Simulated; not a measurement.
# TiSi4Ir: what a guessed cell relaxes into

The task: take a trial cell of TiSi4Ir to zero force and stress.

Method: DFT PBE, scalar-relativistic, plane waves, PAW.

## 1. The system as given

It takes space group P4/mmm (No. 123, tetragonal). Conventional cell: a = 3.744 Å, b = 3.744 Å, c = 6.132 Å, α = 90.00°, β = 90.00°, γ = 90.00°. Ti (site symmetry 4/mmm) has 6 Si at 1.81 to 1.87 Å as nearest neighbours. Si (site symmetry 4mm) is surrounded by 1 Ti at 1.81 Å. Around Si (site symmetry mmm) lie 2 Ti at 1.87 Å. Around Ir (site symmetry 4/mmm) lie 8 Si at 2.93 Å.

Coordinates:

```cif
data_structure
_symmetry_space_group_name_H-M 'P4/mmm'
_symmetry_Int_Tables_number 123
_cell_length_a 3.7441
_cell_length_b 3.7441
_cell_length_c 6.1324
_cell_angle_alpha 90.000
_cell_angle_beta 90.000
_cell_angle_gamma 90.000
_cell_volume 85.97
loop_
_atom_site_label
_atom_site_type_symbol
_atom_site_symmetry_multiplicity
_atom_site_Wyckoff_symbol
_atom_site_fract_x
_atom_site_fract_y
_atom_site_fract_z
_atom_site_occupancy
Ti1 Ti 1 d 0.50000 0.50000 0.50000 1
Si1 Si 2 h 0.50000 0.50000 0.79595 1
Si2 Si 2 e 0.50000 0.00000 0.50000 1
Ir1 Ir 1 a 0.00000 0.00000 0.00000 1
```

Recipe of the guess: species swapped into a database cell of RbFeF4 (P4/mmm, No. 123), with Ir on the Rb sites, Ti on the Fe sites and Si on the F sites. Lengths come from tabulated atomic sizes and are only a guess.

## 2. Probe: one point on a coarse mesh

The input, input.yaml:

```yaml
crystal:
  lattice:
    - [3.74408808, 0.0, 0.0]
    - [0.0, 3.74408808, 0.0]
    - [0.0, 0.0, 6.13243732]
  atoms:
    - { symbol: Ti, position: [0.5, 0.5, 0.5] }
    - { symbol: Si, position: [0.5, 0.5, 0.79594815] }
    - { symbol: Si, position: [0.5, 0.5, 0.20405185] }
    - { symbol: Si, position: [0.5, 0.0, 0.5] }
    - { symbol: Si, position: [0.0, 0.5, 0.5] }
    - { symbol: Ir, position: [0.0, 0.0, 0.0] }
basis:
  ecutwfc: 420
kpoints:
  mp_grid: { grid: [4, 4, 4] }
hamiltonian:
  xc: pbe
scf:
  occupations: { method: gaussian, width: 0.1 }
  lower_state_search: "off"
output:
  forces: true
  stress: true
  eigenvalues: true
```

On the command line:

```
$ dft run input.yaml --threads 1 --pin off --max-ram 2560MiB --backend cpu --events-out ev --progress --plain --runs-dir out
```

Output (excerpt; [...] marks lines left out):

```text
[...]
SCF converged after 8 iterations
Free energy (F): -16958.687684 eV
[...]
E sigma→0 (E₀):  -16958.667379 eV
Entropy (-TS):   -0.040611 eV (-6.768 meV/atom)
Fermi energy:    12.760834 eV
[...]
--- Forces (eV/Å), atoms counted from 1 ---
  atom   1  Ti     0.00000000     0.00000000     0.00000000
  atom   2  Si     0.00000000     0.00000000    12.96636057
  atom   3  Si     0.00000000     0.00000000   -12.96636057
  atom   4  Si    -0.00000000     0.00000000     0.00000000
  atom   5  Si     0.00000000     0.00000000     0.00000000
  atom   6  Ir     0.00000000    -0.00000000     0.00000000
[...]
--- Stress (GPa, compression-positive) ---
       55.155593       0.000000       0.000000
        0.000000      55.155593       0.000000
        0.000000       0.000000      84.511369
  P = ⅓ Tr σ = 64.9409 GPa (649.409 kbar)
--- Band table (eV; the first three rows and the last of 18) ---
[...]
```

Wall time 1.7 s (1 thread of Intel Xeon 6975P-C (Granite Rapids), shared host); peak memory 0.42 GiB.

From the probe: pressure 64.9 GPa, largest force 12.97 eV/Å, gap on this mesh none (metal). A guess like this is first relaxed loosely on the coarse mesh.

## 3. Rough relaxation on the coarse mesh

Edit input.yaml of step 2 so:

```diff
@@ -25 +25,6 @@
   eigenvalues: true
+relax:
+  adjacent_minimum: "off"
+  f_tol: 0.04
+  max_steps: 70
+  cell: { stress_tol: 0.4 }
```

On the command line:

```
$ dft run input.yaml --threads 1 --pin off --max-ram 2560MiB --backend cpu --events-out ev --progress --plain --runs-dir out
```

Output:

```text
Warning: RAYON_NUM_THREADS=1 ignored (pool sized by the plan → 1); use --threads N
Engine: dft, x86_64-unknown-linux-gnu
Pseudopotentials: kind: paw
Pseudopotential: Ti, paw, valence charge 12, recommended cutoff 420 eV (normal), Ti.paw
Pseudopotential: Si, paw, valence charge 4, recommended cutoff 420 eV (normal), Si.paw
Pseudopotential: Ir, paw, valence charge 17, recommended cutoff 420 eV (normal), Ir.paw
Functional definition: PBE
  parameter kappa = 0.804
  parameter beta = 0.06672455060314922
  exchange = pbe_x(kappa = kappa, mu = beta*pi^2/3)
  correlation = pbe_c(beta = beta)
Crystal: 6 atoms, lattice volume = 85.966 Å³
Basis set: ecut = 420 eV, 1669 PW (Γ), exchange–correlation on 54×54×90 points (8 copies of the dense FFT grid, shifted against one another)
Bands: 29, of which v1, the nominal top of the filled ones, is band 23 counted from 1 (22 counted from 0)
Symmetry: 16 space group operations
Space group: P4/mmm (ITA 123), of the structure as read, at distance tolerance 4.4e-5 Å
k-points: 18 of 64
Non-local potential: Ti, projectors of the file, l = 0: 3, l = 1: 2, l = 2: 3, l = 3: 1
Non-local potential: Si, projectors of the file, l = 0: 2, l = 1: 2, l = 2: 2
Non-local potential: Ir, projectors of the file, l = 0: 3, l = 1: 2, l = 2: 2, l = 3: 1
PAW form: soft (Blöchl's): semilocal exchange-correlation on the pseudo side does not see the compensation charge
PAW one-centre angular grid: Ti, 590 points (default); XC on 64 Gauss nodes
PAW one-centre angular grid: Si, 110 points (default); XC on 64 Gauss nodes
PAW one-centre angular grid: Ir, 590 points (default); XC on 64 Gauss nodes
Initial density: superposition of atomic densities (neutral atoms: chi_scale 0, normalization atom), corrected by the library's trained network
Initial wavefunctions: pseudopotential atomic-orbital guess
Functional: x = pbe(κ = 0.804, μ = 0.2195149727645171), c = pbe(β = 0.06672455060314922)
SCF iter   1: F=—  HF=-16958.854131 eV  |F-HF|=—  |Δ(HF+E_count)|=         —  Δρ=3.65e-2  dr2=2.74e0  ethr=1.77e-3  ⟨swp⟩=5.7  Hψ=2488  notcnv=0
preconditioner: auto → Kerker (q_TF=auto, 2.449 Å⁻¹)  [metal: Δε(μ)=0.006 eV  Ē_g=6.421 eV  σ=0.100 eV  W_gap=0.03  n_scr=20 (ndim 8)  ℏωp=21.6 eV  f_vac=0.000  D(μ)=12.01/eV (n_scr^D=176)]
SCF iter   2: F=—  HF=-16958.743997 eV  |F-HF|=—  |Δ(HF+E_count)|=   1.10e-1  Δρ=1.77e-2  dr2=6.78e-1  ethr=1.77e-3  ⟨swp⟩=1.9  Hψ=726  notcnv=0  defer=14
SCF iter   3: F=—  HF=-16958.696596 eV  |F-HF|=—  |Δ(HF+E_count)|=   4.74e-2  Δρ=8.35e-3  dr2=1.22e-1  ethr=1.51e-3  ⟨swp⟩=1.9  Hψ=545  notcnv=0  defer=14
SCF iter   4: F=—  HF=-16958.688081 eV  |F-HF|=—  |Δ(HF+E_count)|=   8.51e-3  Δρ=1.97e-3  dr2=7.18e-3  ethr=2.71e-4  ⟨swp⟩=1.0  Hψ=556  notcnv=0  defer=15
SCF iter   5: F=—  HF=-16958.687871 eV  |F-HF|=—  |Δ(HF+E_count)|=   2.11e-4  Δρ=5.95e-4  dr2=3.45e-4  ethr=1.60e-5  ⟨swp⟩=1.0  Hψ=549  notcnv=0  defer=16
SCF iter   6: F=—  HF=-16958.687807 eV  |F-HF|=—  |Δ(HF+E_count)|=   6.36e-5  Δρ=1.65e-4  dr2=2.37e-5  ethr=7.67e-7  ⟨swp⟩=2.1  Hψ=709  notcnv=0  defer=17
SCF iter   7: F=—  HF=-16958.687684 eV  |F-HF|=—  |Δ(HF+E_count)|=   1.23e-4  Δρ=3.02e-5  dr2=8.81e-7  ethr=5.27e-8  ⟨swp⟩=2.6  Hψ=746  notcnv=0  defer=18
SCF iter   8: F=-16958.687684 eV  HF=-16958.687684 eV  |F-HF|=1.95e-8  |Δ(HF+E_count)|=   2.19e-8  Δρ=8.28e-6  dr2=7.41e-8  ethr=2.22e-10  ⟨swp⟩=9.3  Hψ=2288  notcnv=0
SCF 1 converged in 8 iterations: F = -16958.687684 eV  dr2 = 7.41e-8
relax step   1: F+E_penalty+E_count = -16958.68768382 eV  Δ(F+E_penalty+E_count) = +0.000e0 eV  max|allowed force component| = 1.297e1 eV/Å  Δτ_max = 0.0000 Å  P = +64.941 GPa  Ω = 85.966 Å³  (8 SCF iters, dr2 threshold 1.00e-7 eV, accepted)
Crystal: 6 atoms, lattice volume = 98.208 Å³
Basis set: ecut = 420 eV, 1925 PW (Γ), exchange–correlation on 54×54×90 points (8 copies of the dense FFT grid, shifted against one another)
Initial density: handed on by an earlier stage of this run
Initial wavefunctions: those handed on with the density
SCF iter   1: F=—  HF=-16968.459445 eV  |F-HF|=—  |Δ(HF+E_count)|=         —  Δρ=1.06e-1  dr2=4.03e1  ethr=3.10e-3  ⟨swp⟩=7.0  Hψ=2318  notcnv=0
preconditioner: auto → Kerker (q_TF=auto, 2.396 Å⁻¹)  [metal: Δε(μ)=0.011 eV  Ē_g=6.166 eV  σ=0.100 eV  W_gap=0.06  n_scr=20 (ndim 8)  ℏωp=20.2 eV  f_vac=0.000  D(μ)=8.98/eV (n_scr^D=108)]
SCF iter   2: F=—  HF=-16966.066673 eV  |F-HF|=—  |Δ(HF+E_count)|=    2.39e0  Δρ=6.22e-2  dr2=1.53e1  ethr=3.10e-3  ⟨swp⟩=3.2  Hψ=957  notcnv=0  defer=20
SCF iter   3: F=—  HF=-16964.794033 eV  |F-HF|=—  |Δ(HF+E_count)|=    1.27e0  Δρ=2.50e-2  dr2=1.13e0  ethr=3.10e-3  ⟨swp⟩=3.4  Hψ=1040  notcnv=0  defer=20
SCF iter   4: F=—  HF=-16964.760187 eV  |F-HF|=—  |Δ(HF+E_count)|=   3.38e-2  Δρ=1.29e-2  dr2=4.46e-1  ethr=2.52e-3  ⟨swp⟩=2.3  Hψ=723  notcnv=0  defer=18
SCF iter   5: F=—  HF=-16964.743246 eV  |F-HF|=—  |Δ(HF+E_count)|=   1.69e-2  Δρ=7.90e-3  dr2=1.95e-1  ethr=9.91e-4  ⟨swp⟩=1.0  Hψ=531  notcnv=0  defer=18
SCF iter   6: F=—  HF=-16964.734403 eV  |F-HF|=—  |Δ(HF+E_count)|=   8.84e-3  Δρ=4.35e-3  dr2=4.99e-2  ethr=4.33e-4  ⟨swp⟩=1.0  Hψ=504  notcnv=0  defer=18
SCF iter   7: F=—  HF=-16964.731967 eV  |F-HF|=—  |Δ(HF+E_count)|=   2.44e-3  Δρ=1.14e-3  dr2=3.53e-3  ethr=1.11e-4  ⟨swp⟩=1.0  Hψ=504  notcnv=0  defer=18
SCF iter   8: F=—  HF=-16964.731798 eV  |F-HF|=—  |Δ(HF+E_count)|=   1.70e-4  Δρ=1.73e-4  dr2=2.05e-5  ethr=7.84e-6  ⟨swp⟩=1.2  Hψ=507  notcnv=0  defer=18
SCF iter   9: F=—  HF=-16964.731748 eV  |F-HF|=—  |Δ(HF+E_count)|=   4.94e-5  Δρ=3.84e-5  dr2=2.02e-6  ethr=4.55e-8  ⟨swp⟩=2.3  Hψ=775  notcnv=0  defer=18
SCF iter  10: F=-16964.731748 eV  HF=-16964.731748 eV  |F-HF|=3.73e-7  |Δ(HF+E_count)|=   1.64e-8  Δρ=1.93e-5  dr2=4.84e-7  ethr=1.33e-9  ⟨swp⟩=10.5  Hψ=2606  notcnv=0
SCF 2 converged in 10 iterations: F = -16964.731748 eV  dr2 = 4.84e-7
relax step   2: F+E_penalty+E_count = -16964.73174788 eV  Δ(F+E_penalty+E_count) = -6.044e0 eV  max|allowed force component| = 5.631e0 eV/Å  Δτ_max = 0.1335 Å  P = +34.092 GPa  Ω = 98.208 Å³  energy of the carried Pulay correction = -4.182e-3 eV  (10 SCF iters, dr2 threshold 6.00e-7 eV, accepted)
Crystal: 6 atoms, lattice volume = 110.916 Å³
Basis set: ecut = 420 eV, 2157 PW (Γ), exchange–correlation on 54×54×90 points (8 copies of the dense FFT grid, shifted against one another)
SCF iter   1: F=—  HF=-16969.688906 eV  |F-HF|=—  |Δ(HF+E_count)|=         —  Δρ=7.87e-2  dr2=2.67e1  ethr=3.10e-3  ⟨swp⟩=7.0  Hψ=2227  notcnv=0
preconditioner: auto → Kerker (q_TF=auto, 2.347 Å⁻¹)  [metal: Δε(μ)=0.025 eV  Ē_g=5.687 eV  σ=0.100 eV  W_gap=0.14  n_scr=20 (ndim 8)  ℏωp=19.0 eV  f_vac=0.000  D(μ)=5.81/eV (n_scr^D=50)]
SCF iter   2: F=—  HF=-16968.083166 eV  |F-HF|=—  |Δ(HF+E_count)|=    1.61e0  Δρ=4.26e-2  dr2=8.69e0  ethr=3.10e-3  ⟨swp⟩=2.9  Hψ=863  notcnv=0  defer=19
SCF iter   3: F=—  HF=-16967.564673 eV  |F-HF|=—  |Δ(HF+E_count)|=   5.18e-1  Δρ=2.76e-2  dr2=2.07e0  ethr=3.10e-3  ⟨swp⟩=3.2  Hψ=975  notcnv=0  defer=19
SCF iter   4: F=—  HF=-16967.468887 eV  |F-HF|=—  |Δ(HF+E_count)|=   9.58e-2  Δρ=1.19e-2  dr2=1.97e-1  ethr=3.10e-3  ⟨swp⟩=2.2  Hψ=712  notcnv=0  defer=18
SCF iter   5: F=—  HF=-16967.461459 eV  |F-HF|=—  |Δ(HF+E_count)|=   7.43e-3  Δρ=8.21e-3  dr2=1.96e-1  ethr=4.38e-4  ⟨swp⟩=1.1  Hψ=513  notcnv=0  defer=19
SCF iter   6: F=—  HF=-16967.454913 eV  |F-HF|=—  |Δ(HF+E_count)|=   6.55e-3  Δρ=4.67e-3  dr2=5.67e-2  ethr=4.35e-4  ⟨swp⟩=1.0  Hψ=503  notcnv=0  defer=19
SCF iter   7: F=—  HF=-16967.451935 eV  |F-HF|=—  |Δ(HF+E_count)|=   2.98e-3  Δρ=8.10e-4  dr2=1.59e-3  ethr=1.26e-4  ⟨swp⟩=1.0  Hψ=503  notcnv=0  defer=19
SCF iter   8: F=—  HF=-16967.451859 eV  |F-HF|=—  |Δ(HF+E_count)|=   7.66e-5  Δρ=1.29e-4  dr2=1.84e-5  ethr=3.54e-6  ⟨swp⟩=1.1  Hψ=505  notcnv=0  defer=19
SCF iter   9: F=—  HF=-16967.451731 eV  |F-HF|=—  |Δ(HF+E_count)|=   1.28e-4  Δρ=4.54e-5  dr2=4.11e-6  ethr=4.09e-8  ⟨swp⟩=2.2  Hψ=789  notcnv=0  defer=18
SCF iter  10: F=-16967.451731 eV  HF=-16967.451731 eV  |F-HF|=1.27e-8  |Δ(HF+E_count)|=   4.11e-7  Δρ=7.65e-6  dr2=8.17e-8  ethr=1.33e-9  ⟨swp⟩=9.4  Hψ=2489  notcnv=0
SCF 3 converged in 10 iterations: F = -16967.451731 eV  dr2 = 8.17e-8
relax step   3: F+E_penalty+E_count = -16967.45173076 eV  Δ(F+E_penalty+E_count) = -2.720e0 eV  max|allowed force component| = 1.768e0 eV/Å  Δτ_max = 0.0932 Å  P = +18.514 GPa  Ω = 110.916 Å³  energy of the carried Pulay correction = -7.978e-3 eV  (10 SCF iters, dr2 threshold 6.00e-7 eV, accepted)
[... from here on, the SCF cycles and remarks between the steps are left out ...]
relax step   4: F+E_penalty+E_count = -16968.44000490 eV  Δ(F+E_penalty+E_count) = -9.883e-1 eV  max|allowed force component| = 2.572e0 eV/Å  Δτ_max = 0.0277 Å  P = +5.349 GPa  Ω = 126.672 Å³  energy of the carried Pulay correction = -1.207e-2 eV  (10 SCF iters, dr2 threshold 6.00e-7 eV, accepted)
relax step   5: F+E_penalty+E_count = -16968.81819677 eV  Δ(F+E_penalty+E_count) = -3.782e-1 eV  max|allowed force component| = 1.585e-2 eV/Å  Δτ_max = 0.0803 Å  P = +0.548 GPa  Ω = 134.890 Å³  energy of the carried Pulay correction = -1.397e-2 eV  (9 SCF iters, dr2 threshold 6.00e-7 eV, accepted)
relax step   6: F+E_penalty+E_count = -16968.83340967 eV  Δ(F+E_penalty+E_count) = -1.521e-2 eV  max|allowed force component| = 2.091e-1 eV/Å  Δτ_max = 0.0021 Å  P = -0.074 GPa  Ω = 135.636 Å³  energy of the carried Pulay correction = -1.414e-2 eV  (6 SCF iters, dr2 threshold 6.00e-7 eV, accepted)
relax step   7: F+E_penalty+E_count = -16968.83849173 eV  Δ(F+E_penalty+E_count) = -5.082e-3 eV  max|allowed force component| = 4.067e-2 eV/Å  Δτ_max = 0.0082 Å  P = +0.074 GPa  Ω = 135.340 Å³  energy of the carried Pulay correction = -1.408e-2 eV  (6 SCF iters, dr2 threshold 6.00e-7 eV, accepted)
relax step   8: F+E_penalty+E_count = -16968.83858467 eV  Δ(F+E_penalty+E_count) = -9.294e-5 eV  max|allowed force component| = 6.804e-4 eV/Å  Δτ_max = 0.0012 Å  P = +0.002 GPa  Ω = 135.458 Å³  energy of the carried Pulay correction = -1.410e-2 eV  (6 SCF iters, dr2 threshold 1.03e-7 eV, accepted)
relax step   9: F+E_penalty+E_count = -16969.06978834 eV  Δ(F+E_penalty+E_count) = -2.312e-1 eV  max|allowed force component| = 2.016e-3 eV/Å  Δτ_max = 0.0000 Å  P = +2.609 GPa  Ω = 135.458 Å³  stress off target by 2.90e0 GPa  SCF on the basis re-selected at this cell (its energy is not comparable with the rows above)  (7 SCF iters)
relax step  10: F+E_penalty+E_count = -16969.11946683 eV  Δ(F+E_penalty+E_count) = -4.968e-2 eV  max|allowed force component| = 2.510e-2 eV/Å  Δτ_max = 0.0025 Å  P = +0.861 GPa  Ω = 139.936 Å³  energy of the carried Pulay correction = -7.144e-4 eV  (8 SCF iters, dr2 threshold 6.00e-7 eV, accepted)
relax step  11: F+E_penalty+E_count = -16969.12659247 eV  Δ(F+E_penalty+E_count) = -7.126e-3 eV  max|allowed force component| = 1.302e-2 eV/Å  Δτ_max = 0.0001 Å  P = +0.075 GPa  Ω = 142.279 Å³  energy of the carried Pulay correction = -1.199e-3 eV  (8 SCF iters, dr2 threshold 6.00e-7 eV, accepted)
Basis set: ecut = 420 eV, 2775 PW (Γ), exchange–correlation on 64×64×96 points (8 copies of the dense FFT grid, shifted against one another)
iter 1 solved again at ethr=6.84e-6 eV; its pass at ethr=3.10e-3 eV (dr2=3.08e-3 eV) is discarded
SCF iter   1: F=—  HF=-16969.127180 eV  |F-HF|=—  |Δ(HF+E_count)|=         —  Δρ=1.58e-4  dr2=1.24e-6  ethr=6.84e-6  ⟨swp⟩=2.4  Hψ=3266  notcnv=0
eigensolver tolerance schedule: the retry pair's looser diagonalisation over-reported the residual by 2485.17 of it (diagonalisation noise at an unbounded share of the residual, at the tolerance the schedule requests for it); recorded, not acted on — ethr = c·dr2/N_el stays at c = 1.0e-1
preconditioner: auto → Kerker (q_TF=auto, 2.252 Å⁻¹)  [metal: Δε(μ)=0.007 eV  Ē_g=4.661 eV  σ=0.100 eV  W_gap=0.04  n_scr=28 (ndim 8)  ℏωp=16.8 eV  f_vac=0.000  D(μ)=12.53/eV (n_scr^D=144)]
SCF iter   2: F=—  HF=-16969.127478 eV  |F-HF|=—  |Δ(HF+E_count)|=   2.98e-4  Δρ=7.97e-5  dr2=3.06e-7  ethr=2.75e-9  ⟨swp⟩=2.6  Hψ=986  notcnv=0
SCF iter   3: F=—  HF=-16969.127580 eV  |F-HF|=—  |Δ(HF+E_count)|=   1.01e-4  Δρ=1.13e-5  dr2=1.00e-7  ethr=6.80e-10  ⟨swp⟩=2.1  Hψ=891  notcnv=0
SCF iter   4: F=—  HF=-16969.127580 eV  |F-HF|=—  |Δ(HF+E_count)|=   5.20e-7  Δρ=2.27e-6  dr2=5.32e-9  ethr=2.23e-10  ⟨swp⟩=1.0  Hψ=522  notcnv=0
iter 5 did not close the SCF: its close was put off for the readings that it lacked (scf_convergence_deferred on its scf_iter line)
SCF iter   5: F=-16969.127580 eV  HF=-16969.127580 eV  |F-HF|=2.40e-9  |Δ(HF+E_count)|=   2.90e-8  Δρ=8.37e-7  dr2=2.15e-9  ethr=1.18e-11  ⟨swp⟩=1.4  Hψ=547  notcnv=0
SCF iter   6: F=-16969.127580 eV  HF=-16969.127580 eV  |F-HF|=2.91e-11  |Δ(HF+E_count)|=   3.01e-9  Δρ=2.56e-7  dr2=2.58e-10  ethr=4.79e-12  ⟨swp⟩=2.6  Hψ=1658  notcnv=0
SCF 12 converged in 6 iterations: F = -16969.127580 eV  dr2 = 2.58e-10
relax step  12: F+E_penalty+E_count = -16969.12758007 eV  Δ(F+E_penalty+E_count) = -9.876e-4 eV  max|allowed force component| = 1.304e-2 eV/Å  Δτ_max = 0.0000 Å  P = +0.065 GPa  Ω = 142.279 Å³  stress off target by 1.26e-1 GPa  SCF on the basis re-selected at this cell (its energy is not comparable with the rows above)  (6 SCF iters)
basis re-selected at this cell: Δ(F+E_penalty+E_count) = -9.876e-4 eV, ΔP = -0.010 GPa vs the last step (what re-selecting the basis moved, of the pressure what is left beyond the Pulay correction that the steps carried, after the strain that the cell walked since its last selection, with what the two solves' SCF thresholds leave and, on support functions, any second-order correction that the steps lacked; it is no measure of the basis error at this ecutwfc). The dense FFT grid was sized anew with the basis: this SCF ran on 32×32×48 points, the steps before it on 30×30×48, so part of this shift can come from that change (see relax.cell in the input reference). This SCF's stress stands 1.26e-1 GPa from its target on what of the cell is left free (relax.cell.stress_tol is 4.00e-1 GPa) and its largest allowed force component is 1.30e-2 eV/Å (relax.f_tol is 4.00e-2 eV/Å): within both
SCF converged after 6 iterations
Free energy (F): -16969.127580 eV
Harris-Foulkes:  -16969.127580 eV  (|F-HF|=2.91e-11)
Internal energy: -16969.064939 eV  (E = F + TS)
E sigma→0 (E₀):  -16969.096260 eV
Entropy (-TS):   -0.062641 eV (-10.440 meV/atom)
Fermi energy:    6.123728 eV
--- Per-component energies (eV) ---
  E_band       = -569.114481
  E_kinetic    = 1050.819740
  E_local      = -3974.341573  (includes V_loc(G=0)·N_el)
  E_nonlocal   = 190.476900
  E_hartree    = 1588.507193
  E_xc         = -578.247748
  E_vxc        = -597.677006  (∫ρ·V_xc dr)
  E_paw        = -12322.921130  (= ΣΔE_a)
  E_vpaw       = -415.406888  (= ΣTr[D̂ρ^β])
  E_aug_tail   = 0.000203  (compensation charges beyond the density's cutoff)
  E_ewald      = -2923.358525
  E_smearing   = -0.062641  (= −TS)
  E_closure    = 0.000000  (closes the sum)
  Σ components = -16969.127580   (vs F -16969.127580, Δ=0.00e0)
--- Forces (eV/Å), atoms counted from 1 ---
  atom   1  Ti     0.00000000     0.00000000     0.00000000
  atom   2  Si     0.00000000     0.00000000    -0.01304027
  atom   3  Si     0.00000000     0.00000000     0.01304027
  atom   4  Si     0.00000000     0.00000000     0.00000000
  atom   5  Si     0.00000000     0.00000000     0.00000000
  atom   6  Ir     0.00000000     0.00000000     0.00000000
  max |Σ_I F_I| component: 1.97e-31 eV/Å
--- Stress (GPa, compression-positive) ---
        0.126306       0.000000       0.000000
        0.000000       0.126306       0.000000
        0.000000       0.000000      -0.057894
  P = ⅓ Tr σ = 0.0649 GPa (0.649 kbar)
--- Band table (eV; the first three rows and the last of 18) ---
  k-point 0: bands = ["-84.1947", "-49.0658", "-41.1440", "-41.1440", "-41.0141", "-25.5482", "-25.5240", "-25.5240", "-3.3560", "-1.6743", "0.5448", "0.7004", "3.9636", "4.6172", "4.6172", "5.2647", "5.3348", "5.3348", "5.5569", "5.8700", "6.2168", "6.6129", "6.6129", "6.6667", "6.6667", "6.8993", "7.2312", "8.0393", "10.1227"]
  k-point 1: bands = ["-84.1947", "-49.0658", "-41.1440", "-41.1440", "-41.0141", "-25.5482", "-25.5240", "-25.5240", "-3.1891", "-2.0697", "0.7040", "0.9535", "3.6654", "4.6663", "4.6663", "5.2183", "5.2563", "5.2563", "5.5606", "5.9230", "6.1281", "6.1476", "6.1476", "6.8932", "7.3877", "7.3877", "7.9828", "8.1222", "9.5773"]
  k-point 2: bands = ["-84.1947", "-49.0658", "-41.1440", "-41.1440", "-41.0141", "-25.5482", "-25.5240", "-25.5240", "-2.7318", "-2.7043", "0.7076", "1.3776", "3.2812", "4.7374", "4.7374", "5.1447", "5.1447", "5.1739", "5.5642", "6.0060", "6.0060", "6.1088", "6.2063", "6.8871", "7.8927", "7.8927", "8.2036", "8.2381", "9.3523"]
  k-point 17: bands = ["-84.1947", "-49.0639", "-41.1444", "-41.1444", "-41.0141", "-25.5478", "-25.5384", "-25.5384", "-2.1684", "0.0495", "0.0495", "0.3980", "2.8706", "3.2839", "3.2839", "3.9014", "4.8696", "5.0507", "5.3401", "5.3401", "5.5324", "5.9683", "6.0572", "6.1256", "6.5314", "6.5314", "8.9311", "9.1357", "9.1357"]
--- Relaxed structure (10 steps of the walk, 10 accepted, 2 SCFs on fresh bases) ---
  F+E_penalty+E_count = -16969.12758007 eV   max|allowed force component| = 1.304e-2 eV/Å   (the final SCF, on the basis selected at the relaxed cell)
  cell:  # Å, volume = 142.2793 Å³
    - [4.4953945243770965, -1.633847302086262e-34, 0.0]
    - [-1.633847302086262e-34, 4.4953945243770965, 0.0]
    - [0.0, 0.0, 7.040539762048365]
  atoms:
    - { symbol: Ti, position: [0.5, 0.5, 0.5] }
    - { symbol: Si, position: [0.5, 0.5, 0.8427150004833518] }
    - { symbol: Si, position: [0.5, 0.5, 0.15728499951664834] }
    - { symbol: Si, position: [0.5, 5.02262938029083e-35, 0.5] }
    - { symbol: Si, position: [5.4398379049034375e-34, 0.5, 0.5] }
    - { symbol: Ir, position: [-2.8909055594594266e-34, 1.721652656328307e-35, 7.54337798803867e-19] }
```

Wall time 25 s (1 thread of Intel Xeon 6975P-C (Granite Rapids), shared host); peak memory 0.46 GiB.

Step by step:

```csv
step,energy from step 1 (eV/cell),largest force component (eV/Å),pressure (GPa),volume (Å³)
1,0.0000,12.9664,64.94,85.97
2,-6.0441,5.6307,34.09,98.21
3,-8.7640,1.7678,18.51,110.92
4,-9.7523,2.5719,5.35,126.67
5,-10.1305,0.0159,0.55,134.89
6,-10.1457,0.2091,-0.07,135.64
7,-10.1508,0.0407,0.07,135.34
8,-10.1509,0.0007,0.00,135.46
9,-10.3821,0.0020,2.61,135.46
10,-10.4318,0.0251,0.86,139.94
11,-10.4389,0.0130,0.07,142.28
12,-10.4399,0.0130,0.06,142.28
```

Step 1 is the start. Steps 9, 12 each repeat the geometry before them on a plane-wave basis chosen anew, so the energy can jump there without any move.

|  | before | after | change |
| --- | --- | --- | --- |
| a (Å) | 3.744 | 4.495 | +20.1 % |
| b (Å) | 3.744 | 4.495 | +20.1 % |
| c (Å) | 6.132 | 7.041 | +14.8 % |
| volume (Å³/atom) | 14.33 | 23.71 | +65.5 % |
| shortest distance (Å) | 1.815 | 2.215 | +22.0 % |
| space group (0.01 Å) | P4/mmm | P4/mmm | same |

The run keeps the 16 symmetry operations of the start, so it could not have lowered the symmetry.

(Part 1 of 2 ends here.)
